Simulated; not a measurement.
# ZrB4C2: from a guess to a relaxed structure, part 2 of 4

Where does this trial cell of ZrB4C2 go when cell and atoms are let free?

DFT PBE, scalar-relativistic, plane waves, PAW.

### Step 4. Spin check on a coarse mesh

Contents of input.yaml:

```yaml
crystal:
  lattice:
    - [-2.6504033389, 2.6504033389, 2.2265914737]
    - [2.6504033389, -2.6504033389, 2.2265914737]
    - [2.6504033389, 2.6504033389, -2.2265914737]
  atoms:
    - { symbol: Zr, position: [0.0, 0.0, 0.0], spin: 1.0 }
    - { symbol: B, position: [0.3344338365, 0.3344338365, 0.668867673] }
    - { symbol: B, position: [0.6655661635, 0.3344338365, 0.0] }
    - { symbol: B, position: [0.3344338365, 0.6655661635, 0.0] }
    - { symbol: B, position: [0.6655661635, 0.6655661635, 0.331132327] }
    - { symbol: C, position: [0.25, 0.75, 0.5] }
    - { symbol: C, position: [0.75, 0.25, 0.5] }
basis:
  ecutwfc: 420
kpoints:
  mp_grid: { grid: [6, 6, 6] }
hamiltonian:
  xc: pbe
scf:
  occupations: { method: gaussian, width: 0.1 }
  lower_state_search: "off"
output:
  forces: true
  stress: true
  eigenvalues: true
  populations: true
magnetization:
  spin_polarized: true
```

The run is started by

```
dft run input.yaml --threads 1 --pin off --max-ram 2048MiB --backend cpu --events-out ev --progress --plain --runs-dir out
```

Log, cut to the lines that bear on the results:

```text
[...]
SCF converged after 14 iterations
Magnetization: -0.0000 μB (16.0000 up, 16.0000 down)
Absolute magnetization: 0.0000 μB (∫|ρ↑−ρ↓|, with the PAW one-centre terms)
Spin contamination: 0.0000 ħ² per cell (⟨S²⟩ above its minimum at these occupations)
[...]
Free energy (F): -5297.042450 eV
[...]
E sigma→0 (E₀):  -5297.033498 eV
Entropy (-TS):   -0.017906 eV (-2.558 meV/atom)
Fermi energy:    12.406066 eV
[...]
  P = ⅓ Tr σ = -0.2486 GPa (-2.486 kbar)
--- Band table (eV; the first three rows and the last of 60) ---
[... band rows left out ...]
[...]
--- Löwdin populations: 7 sites ---
  site symbol       q [e]    m [muB]
     0     Zr     11.1975    -0.0000
     1      B      3.1052    -0.0000
     2      B      3.1052    -0.0000
     3      B      3.1052    -0.0000
     4      B      3.1052    -0.0000
     5      C      4.1241     0.0000
     6      C      4.1241     0.0000
  spilling = 0.004176 (of n_electrons = 32.000000)
```

Run time: 17 s. Hardware: 1 thread of Intel Xeon Platinum 8488C (Sapphire Rapids), shared host; peak memory 0.42 GiB.

By site:

| atom | Löwdin electrons |
| --- | --- |
| Zr1 | 11.20 |
| B2 | 3.10 |
| B3 | 3.10 |
| B4 | 3.10 |
| B5 | 3.10 |
| C6 | 4.12 |
| C7 | 4.12 |

The same cell is solved with trial moments on Zr. The largest site moment that stays is 0.00 μB and the cell's total 0.00 μB. The workflow keeps spin only above 0.25 μB on a site, so the next run goes without spin.

(Part 2 of 4 ends here.)
